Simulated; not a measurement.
# SiGeH6 (singlet): PBE-QIDH, RKS PBE0, RPA-PBE over a scan of the distance Ge1–H5 along a hydrogen transfer, cc-pVDZ, part 2 of 3

Gaussian basis; cc-pVDZ, all electrons in the functionals, frozen cores in the correlation of double hybrids and RPA. Earlier steps stand in the parts before.

**12. RKS PBE0, 1.534 Å**

in.yaml reads:

```yaml
crystal:
  periodic: [false, false, false]
  atoms:
    - {symbol: Ge, position_ang: [-1.095255, 0.016507, 0.000000]}
    - {symbol: H, position_ang: [-1.606705, 1.463106, 0.000001]}
    - {symbol: H, position_ang: [-1.606704, -0.706793, 1.252791]}
    - {symbol: H, position_ang: [-1.606705, -0.706793, -1.252792]}
    - {symbol: H, position_ang: [0.439095, 0.016507, 0.000000]}
    - {symbol: Si, position_ang: [2.748745, 0.016507, 0.000000]}
    - {symbol: H, position_ang: [3.360926, -0.857778, 1.090012]}
    - {symbol: H, position_ang: [3.360925, -0.857777, -1.090013]}
basis:
  gaussian: {orbitals: cc-pVDZ}
hamiltonian: {xc: {name: PBE0}}
```

On the command line:

```
$ dft run in.yaml --threads 1 --pin off --events-out ev --progress --plain --max-ram 2393MiB
```

What it wrote, shortened:

```text
Functional definition: PBE0
  name "PBE0"
  cite "Adamo & Barone, J. Chem. Phys. 110, 6158 (1999) doi:10.1063/1.478522"
  cite "Perdew, Burke & Ernzerhof, Phys. Rev. Lett. 77, 3865 (1996) doi:10.1103/PhysRevLett.77.3865"
  parent pbe
[...]
768 factors; integrals over basis functions are off by at most 1.1e-3 eV
[...]
mean field -64479.06351644 eV, -2369.5618787503 hartree, gradient 3.3e-5 eV, S^2 0.000000; 0 other end points of the search recorded, 0 dependent functions left out
reference -64479.06354789 eV, -2369.5618799060 hartree; 26, 26 occupied and 49, 49 virtual orbitals, 768 factors
Total energy: -64479.06354789 eV, -2369.5618799060 hartree
```

It took 2.1 s on 1 thread of Intel Xeon Platinum 8375C at 2.90GHz, shared host.

**13. RKS PBE0, 1.659 Å**

in.yaml reads:

```yaml
crystal:
  periodic: [false, false, false]
  atoms:
    - {symbol: Ge, position_ang: [-1.096431, 0.016507, 0.000000]}
    - {symbol: H, position_ang: [-1.607881, 1.463106, 0.000001]}
    - {symbol: H, position_ang: [-1.607881, -0.706793, 1.252791]}
    - {symbol: H, position_ang: [-1.607881, -0.706793, -1.252792]}
    - {symbol: H, position_ang: [0.562569, 0.016507, 0.000000]}
    - {symbol: Si, position_ang: [2.747569, 0.016507, 0.000000]}
    - {symbol: H, position_ang: [3.359749, -0.857778, 1.090012]}
    - {symbol: H, position_ang: [3.359749, -0.857777, -1.090013]}
basis:
  gaussian: {orbitals: cc-pVDZ}
hamiltonian: {xc: {name: PBE0}}
```

The command is unchanged.

What it wrote, shortened:

```text
Functional definition: PBE0
  name "PBE0"
  cite "Adamo & Barone, J. Chem. Phys. 110, 6158 (1999) doi:10.1063/1.478522"
  cite "Perdew, Burke & Ernzerhof, Phys. Rev. Lett. 77, 3865 (1996) doi:10.1103/PhysRevLett.77.3865"
  parent pbe
[...]
768 factors; integrals over basis functions are off by at most 1.4e-3 eV
[...]
mean field -64479.02637064 eV, -2369.5605136674 hartree, gradient 4.7e-6 eV, S^2 0.000000; 0 other end points of the search recorded, 0 dependent functions left out
reference -64479.02640198 eV, -2369.5605148188 hartree; 26, 26 occupied and 49, 49 virtual orbitals, 768 factors
Total energy: -64479.02640198 eV, -2369.5605148188 hartree
```

It took 2 s on 1 thread of Intel Xeon Platinum 8375C at 2.90GHz, shared host.

From 1.534 Å: +0.037 eV.

**14. RKS PBE0, 1.783 Å**

in.yaml reads:

```yaml
crystal:
  periodic: [false, false, false]
  atoms:
    - {symbol: Ge, position_ang: [-1.097602, 0.016507, 0.000000]}
    - {symbol: H, position_ang: [-1.609052, 1.463106, 0.000001]}
    - {symbol: H, position_ang: [-1.609052, -0.706793, 1.252791]}
    - {symbol: H, position_ang: [-1.609052, -0.706793, -1.252792]}
    - {symbol: H, position_ang: [0.685398, 0.016507, 0.000000]}
    - {symbol: Si, position_ang: [2.746398, 0.016507, 0.000000]}
    - {symbol: H, position_ang: [3.358578, -0.857778, 1.090012]}
    - {symbol: H, position_ang: [3.358578, -0.857777, -1.090013]}
basis:
  gaussian: {orbitals: cc-pVDZ}
hamiltonian: {xc: {name: PBE0}}
```

Same command.

What it wrote, shortened:

```text
Functional definition: PBE0
  name "PBE0"
  cite "Adamo & Barone, J. Chem. Phys. 110, 6158 (1999) doi:10.1063/1.478522"
  cite "Perdew, Burke & Ernzerhof, Phys. Rev. Lett. 77, 3865 (1996) doi:10.1103/PhysRevLett.77.3865"
  parent pbe
[...]
768 factors; integrals over basis functions are off by at most 1.6e-3 eV
[...]
mean field -64478.87608600 eV, -2369.5549908084 hartree, gradient 6.4e-5 eV, S^2 0.000000; 0 other end points of the search recorded, 0 dependent functions left out
reference -64478.87611722 eV, -2369.5549919559 hartree; 26, 26 occupied and 49, 49 virtual orbitals, 768 factors
Total energy: -64478.87611722 eV, -2369.5549919559 hartree
```

Run time: 3.3 s. Hardware: 1 thread of Intel Xeon Platinum 8375C at 2.90GHz, shared host.

From 1.534 Å: +0.187 eV.

**15. RKS PBE0, 1.907 Å**

in.yaml reads:

```yaml
crystal:
  periodic: [false, false, false]
  atoms:
    - {symbol: Ge, position_ang: [-1.098773, 0.016507, 0.000000]}
    - {symbol: H, position_ang: [-1.610223, 1.463106, 0.000001]}
    - {symbol: H, position_ang: [-1.610222, -0.706793, 1.252791]}
    - {symbol: H, position_ang: [-1.610223, -0.706793, -1.252792]}
    - {symbol: H, position_ang: [0.808227, 0.016507, 0.000000]}
    - {symbol: Si, position_ang: [2.745227, 0.016507, 0.000000]}
    - {symbol: H, position_ang: [3.357408, -0.857778, 1.090012]}
    - {symbol: H, position_ang: [3.357408, -0.857777, -1.090013]}
basis:
  gaussian: {orbitals: cc-pVDZ}
hamiltonian: {xc: {name: PBE0}}
```

The command is unchanged.

What it wrote, shortened:

```text
Functional definition: PBE0
  name "PBE0"
  cite "Adamo & Barone, J. Chem. Phys. 110, 6158 (1999) doi:10.1063/1.478522"
  cite "Perdew, Burke & Ernzerhof, Phys. Rev. Lett. 77, 3865 (1996) doi:10.1103/PhysRevLett.77.3865"
  parent pbe
[...]
769 factors; integrals over basis functions are off by at most 1.6e-3 eV
[...]
mean field -64478.69447161 eV, -2369.5483166030 hartree, gradient 1.2e-5 eV, S^2 0.000000; 0 other end points of the search recorded, 0 dependent functions left out
reference -64478.69450274 eV, -2369.5483177469 hartree; 26, 26 occupied and 49, 49 virtual orbitals, 769 factors
Total energy: -64478.69450274 eV, -2369.5483177469 hartree
```

Run time: 2.2 s. Hardware: 1 thread of Intel Xeon Platinum 8375C at 2.90GHz, shared host.

From 1.534 Å: +0.369 eV.

**16. RKS PBE0, 2.031 Å**

in.yaml reads:

```yaml
crystal:
  periodic: [false, false, false]
  atoms:
    - {symbol: Ge, position_ang: [-1.099943, 0.016507, 0.000000]}
    - {symbol: H, position_ang: [-1.611393, 1.463106, 0.000001]}
    - {symbol: H, position_ang: [-1.611393, -0.706793, 1.252791]}
    - {symbol: H, position_ang: [-1.611393, -0.706793, -1.252792]}
    - {symbol: H, position_ang: [0.931057, 0.016507, 0.000000]}
    - {symbol: Si, position_ang: [2.744057, 0.016507, 0.000000]}
    - {symbol: H, position_ang: [3.356237, -0.857778, 1.090012]}
    - {symbol: H, position_ang: [3.356237, -0.857777, -1.090013]}
basis:
  gaussian: {orbitals: cc-pVDZ}
hamiltonian: {xc: {name: PBE0}}
```

Launched as before.

What it wrote, shortened:

```text
Functional definition: PBE0
  name "PBE0"
  cite "Adamo & Barone, J. Chem. Phys. 110, 6158 (1999) doi:10.1063/1.478522"
  cite "Perdew, Burke & Ernzerhof, Phys. Rev. Lett. 77, 3865 (1996) doi:10.1103/PhysRevLett.77.3865"
  parent pbe
[...]
768 factors; integrals over basis functions are off by at most 1.6e-3 eV
[...]
mean field -64478.52483716 eV, -2369.5420826519 hartree, gradient 1.1e-5 eV, S^2 0.000000; 0 other end points of the search recorded, 0 dependent functions left out
reference -64478.52486821 eV, -2369.5420837928 hartree; 26, 26 occupied and 49, 49 virtual orbitals, 768 factors
Total energy: -64478.52486821 eV, -2369.5420837928 hartree
```

Wall time 2.2 s (1 thread of Intel Xeon Platinum 8375C at 2.90GHz, shared host).

From 1.534 Å: +0.539 eV.

**17. RKS PBE0, 2.156 Å**

in.yaml reads:

```yaml
crystal:
  periodic: [false, false, false]
  atoms:
    - {symbol: Ge, position_ang: [-1.101123, 0.016507, 0.000000]}
    - {symbol: H, position_ang: [-1.612573, 1.463106, 0.000001]}
    - {symbol: H, position_ang: [-1.612573, -0.706793, 1.252791]}
    - {symbol: H, position_ang: [-1.612573, -0.706793, -1.252792]}
    - {symbol: H, position_ang: [1.054877, 0.016507, 0.000000]}
    - {symbol: Si, position_ang: [2.742877, 0.016507, 0.000000]}
    - {symbol: H, position_ang: [3.355057, -0.857778, 1.090012]}
    - {symbol: H, position_ang: [3.355057, -0.857777, -1.090013]}
basis:
  gaussian: {orbitals: cc-pVDZ}
hamiltonian: {xc: {name: PBE0}}
```

The command is unchanged.

What it wrote, shortened:

```text
Functional definition: PBE0
  name "PBE0"
  cite "Adamo & Barone, J. Chem. Phys. 110, 6158 (1999) doi:10.1063/1.478522"
  cite "Perdew, Burke & Ernzerhof, Phys. Rev. Lett. 77, 3865 (1996) doi:10.1103/PhysRevLett.77.3865"
  parent pbe
[...]
767 factors; integrals over basis functions are off by at most 1.3e-3 eV
[...]
mean field -64478.36932165 eV, -2369.5363675621 hartree, gradient 1.6e-5 eV, S^2 0.000000; 0 other end points of the search recorded, 0 dependent functions left out
reference -64478.36935263 eV, -2369.5363687005 hartree; 26, 26 occupied and 49, 49 virtual orbitals, 767 factors
Total energy: -64478.36935263 eV, -2369.5363687005 hartree
```

Wall time 2.2 s (1 thread of Intel Xeon Platinum 8375C at 2.90GHz, shared host).

From 1.534 Å: +0.694 eV.

**18. RKS PBE0, 2.280 Å**

in.yaml reads:

```yaml
crystal:
  periodic: [false, false, false]
  atoms:
    - {symbol: Ge, position_ang: [-1.102294, 0.016507, 0.000000]}
    - {symbol: H, position_ang: [-1.613744, 1.463106, 0.000001]}
    - {symbol: H, position_ang: [-1.613743, -0.706793, 1.252791]}
    - {symbol: H, position_ang: [-1.613744, -0.706793, -1.252792]}
    - {symbol: H, position_ang: [1.177706, 0.016507, 0.000000]}
    - {symbol: Si, position_ang: [2.741706, 0.016507, 0.000000]}
    - {symbol: H, position_ang: [3.353887, -0.857778, 1.090012]}
    - {symbol: H, position_ang: [3.353887, -0.857777, -1.090013]}
basis:
  gaussian: {orbitals: cc-pVDZ}
hamiltonian: {xc: {name: PBE0}}
```

Same command.

What it wrote, shortened:

```text
Functional definition: PBE0
  name "PBE0"
  cite "Adamo & Barone, J. Chem. Phys. 110, 6158 (1999) doi:10.1063/1.478522"
  cite "Perdew, Burke & Ernzerhof, Phys. Rev. Lett. 77, 3865 (1996) doi:10.1103/PhysRevLett.77.3865"
  parent pbe
[...]
767 factors; integrals over basis functions are off by at most 1.2e-3 eV
[...]
mean field -64478.18836855 eV, -2369.5297176585 hartree, gradient 2.8e-5 eV, S^2 0.000000; 0 other end points of the search recorded, 0 dependent functions left out
reference -64478.18839947 eV, -2369.5297187947 hartree; 26, 26 occupied and 49, 49 virtual orbitals, 767 factors
Total energy: -64478.18839947 eV, -2369.5297187947 hartree
```

It took 2.4 s on 1 thread of Intel Xeon Platinum 8375C at 2.90GHz, shared host.

From 1.534 Å: +0.875 eV.

**19. RKS PBE0, 2.404 Å**

in.yaml reads:

```yaml
crystal:
  periodic: [false, false, false]
  atoms:
    - {symbol: Ge, position_ang: [-1.103464, 0.016507, 0.000000]}
    - {symbol: H, position_ang: [-1.614914, 1.463106, 0.000001]}
    - {symbol: H, position_ang: [-1.614914, -0.706793, 1.252791]}
    - {symbol: H, position_ang: [-1.614914, -0.706793, -1.252792]}
    - {symbol: H, position_ang: [1.300536, 0.016507, 0.000000]}
    - {symbol: Si, position_ang: [2.740536, 0.016507, 0.000000]}
    - {symbol: H, position_ang: [3.352716, -0.857778, 1.090012]}
    - {symbol: H, position_ang: [3.352716, -0.857777, -1.090013]}
basis:
  gaussian: {orbitals: cc-pVDZ}
hamiltonian: {xc: {name: PBE0}}
```

The command is unchanged.

What it wrote, shortened:

```text
Functional definition: PBE0
  name "PBE0"
  cite "Adamo & Barone, J. Chem. Phys. 110, 6158 (1999) doi:10.1063/1.478522"
  cite "Perdew, Burke & Ernzerhof, Phys. Rev. Lett. 77, 3865 (1996) doi:10.1103/PhysRevLett.77.3865"
  parent pbe
[...]
766 factors; integrals over basis functions are off by at most 1.3e-3 eV
[...]
mean field -64477.88770312 eV, -2369.5186684076 hartree, gradient 8.6e-6 eV, S^2 0.000000; 0 other end points of the search recorded, 0 dependent functions left out
reference -64477.88773398 eV, -2369.5186695418 hartree; 26, 26 occupied and 49, 49 virtual orbitals, 766 factors
Total energy: -64477.88773398 eV, -2369.5186695418 hartree
```

It took 2 s on 1 thread of Intel Xeon Platinum 8375C at 2.90GHz, shared host.

From 1.534 Å: +1.176 eV.

**20. RPA-PBE, 1.427 Å**

in.yaml reads:

```yaml
crystal:
  periodic: [false, false, false]
  atoms:
    - {symbol: Ge, position_ang: [-1.094241, 0.016507, 0.000000]}
    - {symbol: H, position_ang: [-1.605691, 1.463106, 0.000001]}
    - {symbol: H, position_ang: [-1.605691, -0.706793, 1.252791]}
    - {symbol: H, position_ang: [-1.605691, -0.706793, -1.252792]}
    - {symbol: H, position_ang: [0.332759, 0.016507, 0.000000]}
    - {symbol: Si, position_ang: [2.749759, 0.016507, 0.000000]}
    - {symbol: H, position_ang: [3.361939, -0.857778, 1.090012]}
    - {symbol: H, position_ang: [3.361939, -0.857777, -1.090013]}
basis:
  gaussian: {orbitals: cc-pVDZ}
magnetization: {spin_polarized: true, initial_magnetization: 0}
hamiltonian: {xc: {name: PBE}}
correlation: {method: rpa, electrons: outside_noble_gas}
```

Launched as before.

What it wrote, shortened:

```text
Functional definition: PBE
  name "PBE"
  cite "Perdew, Burke & Ernzerhof, Phys. Rev. Lett. 77, 3865 (1996) doi:10.1103/PhysRevLett.77.3865"
  parent pbe
[...]
768 factors; integrals over basis functions are off by at most 1.2e-3 eV
[...]
mean field -64476.38852682 eV, -2369.4635746948 hartree, gradient 2.1e-6 eV, S^2 0.000000; 3 other end points of the search recorded, 0 dependent functions left out
19 core orbitals not correlated: weight in the atoms' cores, before any rotation towards them, 0.998 or more for the frozen orbitals, at most 0.001 for the correlated occupied ones
reference -64426.06115263 eV, -2367.6140778066 hartree; 7, 7 occupied and 49, 49 virtual orbitals, 768 factors
Total energy: -64438.23990512 eV, -2368.0616387052 hartree
```

Run time: 4.4 s. Hardware: 1 thread of Intel Xeon Platinum 8375C at 2.90GHz, shared host.

From the report: ⟨S²⟩ of the determinant 0.000 (pure singlet: 0.00).

**21. RPA-PBE, 1.534 Å**

in.yaml reads:

```yaml
crystal:
  periodic: [false, false, false]
  atoms:
    - {symbol: Ge, position_ang: [-1.095255, 0.016507, 0.000000]}
    - {symbol: H, position_ang: [-1.606705, 1.463106, 0.000001]}
    - {symbol: H, position_ang: [-1.606704, -0.706793, 1.252791]}
    - {symbol: H, position_ang: [-1.606705, -0.706793, -1.252792]}
    - {symbol: H, position_ang: [0.439095, 0.016507, 0.000000]}
    - {symbol: Si, position_ang: [2.748745, 0.016507, 0.000000]}
    - {symbol: H, position_ang: [3.360926, -0.857778, 1.090012]}
    - {symbol: H, position_ang: [3.360925, -0.857777, -1.090013]}
basis:
  gaussian: {orbitals: cc-pVDZ}
magnetization: {spin_polarized: true, initial_magnetization: 0}
hamiltonian: {xc: {name: PBE}}
correlation: {method: rpa, electrons: outside_noble_gas}
```

The command is unchanged.

What it wrote, shortened:

```text
Functional definition: PBE
  name "PBE"
  cite "Perdew, Burke & Ernzerhof, Phys. Rev. Lett. 77, 3865 (1996) doi:10.1103/PhysRevLett.77.3865"
  parent pbe
[...]
768 factors; integrals over basis functions are off by at most 1.1e-3 eV
[...]
mean field -64476.57791462 eV, -2369.4705345680 hartree, gradient 2.1e-6 eV, S^2 0.000000; 3 other end points of the search recorded, 0 dependent functions left out
19 core orbitals not correlated: weight in the atoms' cores, before any rotation towards them, 0.998 or more for the frozen orbitals, at most 0.001 for the correlated occupied ones
reference -64426.13130647 eV, -2367.6166559125 hartree; 7, 7 occupied and 49, 49 virtual orbitals, 768 factors
Total energy: -64438.36936064 eV, -2368.0663961081 hartree
```

Wall time 4.8 s (1 thread of Intel Xeon Platinum 8375C at 2.90GHz, shared host).

From the report: ⟨S²⟩ of the determinant 0.000 (pure singlet: 0.00).

**22. RPA-PBE, 1.659 Å**

in.yaml reads:

```yaml
crystal:
  periodic: [false, false, false]
  atoms:
    - {symbol: Ge, position_ang: [-1.096431, 0.016507, 0.000000]}
    - {symbol: H, position_ang: [-1.607881, 1.463106, 0.000001]}
    - {symbol: H, position_ang: [-1.607881, -0.706793, 1.252791]}
    - {symbol: H, position_ang: [-1.607881, -0.706793, -1.252792]}
    - {symbol: H, position_ang: [0.562569, 0.016507, 0.000000]}
    - {symbol: Si, position_ang: [2.747569, 0.016507, 0.000000]}
    - {symbol: H, position_ang: [3.359749, -0.857778, 1.090012]}
    - {symbol: H, position_ang: [3.359749, -0.857777, -1.090013]}
basis:
  gaussian: {orbitals: cc-pVDZ}
magnetization: {spin_polarized: true, initial_magnetization: 0}
hamiltonian: {xc: {name: PBE}}
correlation: {method: rpa, electrons: outside_noble_gas}
```

Same command.

What it wrote, shortened:

```text
Functional definition: PBE
  name "PBE"
  cite "Perdew, Burke & Ernzerhof, Phys. Rev. Lett. 77, 3865 (1996) doi:10.1103/PhysRevLett.77.3865"
  parent pbe
[...]
768 factors; integrals over basis functions are off by at most 1.4e-3 eV
[...]
mean field -64476.58861760 eV, -2369.4709278954 hartree, gradient 2.2e-6 eV, S^2 0.000000; 3 other end points of the search recorded, 0 dependent functions left out
19 core orbitals not correlated: weight in the atoms' cores, before any rotation towards them, 0.998 or more for the frozen orbitals, at most 0.001 for the correlated occupied ones
reference -64425.95747177 eV, -2367.6102676051 hartree; 7, 7 occupied and 49, 49 virtual orbitals, 768 factors
Total energy: -64438.28884899 eV, -2368.0634373596 hartree
```

It took 5.5 s on 1 thread of Intel Xeon Platinum 8375C at 2.90GHz, shared host.

From the report: ⟨S²⟩ of the determinant 0.000 (pure singlet: 0.00).

From 1.534 Å: +0.081 eV.

**23. RPA-PBE, 1.783 Å**

in.yaml reads:

```yaml
crystal:
  periodic: [false, false, false]
  atoms:
    - {symbol: Ge, position_ang: [-1.097602, 0.016507, 0.000000]}
    - {symbol: H, position_ang: [-1.609052, 1.463106, 0.000001]}
    - {symbol: H, position_ang: [-1.609052, -0.706793, 1.252791]}
    - {symbol: H, position_ang: [-1.609052, -0.706793, -1.252792]}
    - {symbol: H, position_ang: [0.685398, 0.016507, 0.000000]}
    - {symbol: Si, position_ang: [2.746398, 0.016507, 0.000000]}
    - {symbol: H, position_ang: [3.358578, -0.857778, 1.090012]}
    - {symbol: H, position_ang: [3.358578, -0.857777, -1.090013]}
basis:
  gaussian: {orbitals: cc-pVDZ}
magnetization: {spin_polarized: true, initial_magnetization: 0}
hamiltonian: {xc: {name: PBE}}
correlation: {method: rpa, electrons: outside_noble_gas}
```

Launched as before.

What it wrote, shortened:

```text
Functional definition: PBE
  name "PBE"
  cite "Perdew, Burke & Ernzerhof, Phys. Rev. Lett. 77, 3865 (1996) doi:10.1103/PhysRevLett.77.3865"
  parent pbe
[...]
768 factors; integrals over basis functions are off by at most 1.6e-3 eV
[...]
mean field -64476.49451374 eV, -2369.4674696424 hartree, gradient 2.4e-6 eV, S^2 0.000000; 3 other end points of the search recorded, 0 dependent functions left out
19 core orbitals not correlated: weight in the atoms' cores, before any rotation towards them, 0.998 or more for the frozen orbitals, at most 0.001 for the correlated occupied ones
reference -64425.64010346 eV, -2367.5986045349 hartree; 7, 7 occupied and 49, 49 virtual orbitals, 768 factors
Total energy: -64438.09786985 eV, -2368.0564190054 hartree
```

It took 4.6 s on 1 thread of Intel Xeon Platinum 8375C at 2.90GHz, shared host.

From the report: ⟨S²⟩ of the determinant 0.000 (pure singlet: 0.00).

From 1.534 Å: +0.271 eV.

**24. RPA-PBE, 1.907 Å**

in.yaml reads:

```yaml
crystal:
  periodic: [false, false, false]
  atoms:
    - {symbol: Ge, position_ang: [-1.098773, 0.016507, 0.000000]}
    - {symbol: H, position_ang: [-1.610223, 1.463106, 0.000001]}
    - {symbol: H, position_ang: [-1.610222, -0.706793, 1.252791]}
    - {symbol: H, position_ang: [-1.610223, -0.706793, -1.252792]}
    - {symbol: H, position_ang: [0.808227, 0.016507, 0.000000]}
    - {symbol: Si, position_ang: [2.745227, 0.016507, 0.000000]}
    - {symbol: H, position_ang: [3.357408, -0.857778, 1.090012]}
    - {symbol: H, position_ang: [3.357408, -0.857777, -1.090013]}
basis:
  gaussian: {orbitals: cc-pVDZ}
magnetization: {spin_polarized: true, initial_magnetization: 0}
hamiltonian: {xc: {name: PBE}}
correlation: {method: rpa, electrons: outside_noble_gas}
```

Same command.

What it wrote, shortened:

```text
Functional definition: PBE
  name "PBE"
  cite "Perdew, Burke & Ernzerhof, Phys. Rev. Lett. 77, 3865 (1996) doi:10.1103/PhysRevLett.77.3865"
  parent pbe
[...]
769 factors; integrals over basis functions are off by at most 1.6e-3 eV
[...]
mean field -64476.37407875 eV, -2369.4630437380 hartree, gradient 2.6e-6 eV, S^2 0.000000; 3 other end points of the search recorded, 0 dependent functions left out
19 core orbitals not correlated: weight in the atoms' cores, before any rotation towards them, 0.998 or more for the frozen orbitals, at most 0.001 for the correlated occupied ones
reference -64425.27568890 eV, -2367.5852125468 hartree; 7, 7 occupied and 49, 49 virtual orbitals, 769 factors
Total energy: -64437.89694081 eV, -2368.0490349994 hartree
```

Run time: 4.7 s. Hardware: 1 thread of Intel Xeon Platinum 8375C at 2.90GHz, shared host.

From the report: ⟨S²⟩ of the determinant 0.000 (pure singlet: 0.00).

From 1.534 Å: +0.472 eV.

**25. RPA-PBE, 2.031 Å**

in.yaml reads:

```yaml
crystal:
  periodic: [false, false, false]
  atoms:
    - {symbol: Ge, position_ang: [-1.099943, 0.016507, 0.000000]}
    - {symbol: H, position_ang: [-1.611393, 1.463106, 0.000001]}
    - {symbol: H, position_ang: [-1.611393, -0.706793, 1.252791]}
    - {symbol: H, position_ang: [-1.611393, -0.706793, -1.252792]}
    - {symbol: H, position_ang: [0.931057, 0.016507, 0.000000]}
    - {symbol: Si, position_ang: [2.744057, 0.016507, 0.000000]}
    - {symbol: H, position_ang: [3.356237, -0.857778, 1.090012]}
    - {symbol: H, position_ang: [3.356237, -0.857777, -1.090013]}
basis:
  gaussian: {orbitals: cc-pVDZ}
magnetization: {spin_polarized: true, initial_magnetization: 0}
hamiltonian: {xc: {name: PBE}}
correlation: {method: rpa, electrons: outside_noble_gas}
```

The command is unchanged.

What it wrote, shortened:

```text
Functional definition: PBE
  name "PBE"
  cite "Perdew, Burke & Ernzerhof, Phys. Rev. Lett. 77, 3865 (1996) doi:10.1103/PhysRevLett.77.3865"
  parent pbe
[...]
768 factors; integrals over basis functions are off by at most 1.6e-3 eV
[...]
mean field -64476.26477373 eV, -2369.4590268528 hartree, gradient 2.6e-6 eV, S^2 0.000000; 4 other end points of the search recorded, 0 dependent functions left out
19 core orbitals not correlated: weight in the atoms' cores, before any rotation towards them, 0.999 or more for the frozen orbitals, at most 0.001 for the correlated occupied ones
reference -64424.92906924 eV, -2367.5724745092 hartree; 7, 7 occupied and 49, 49 virtual orbitals, 768 factors
Total energy: -64437.74336008 eV, -2368.0433910119 hartree
```

Wall time 8.5 s (1 thread of Intel Xeon Platinum 8375C at 2.90GHz, shared host).

From the report: ⟨S²⟩ of the determinant 0.000 (pure singlet: 0.00).

From 1.534 Å: +0.626 eV.

(Part 2 of 3 ends here.)
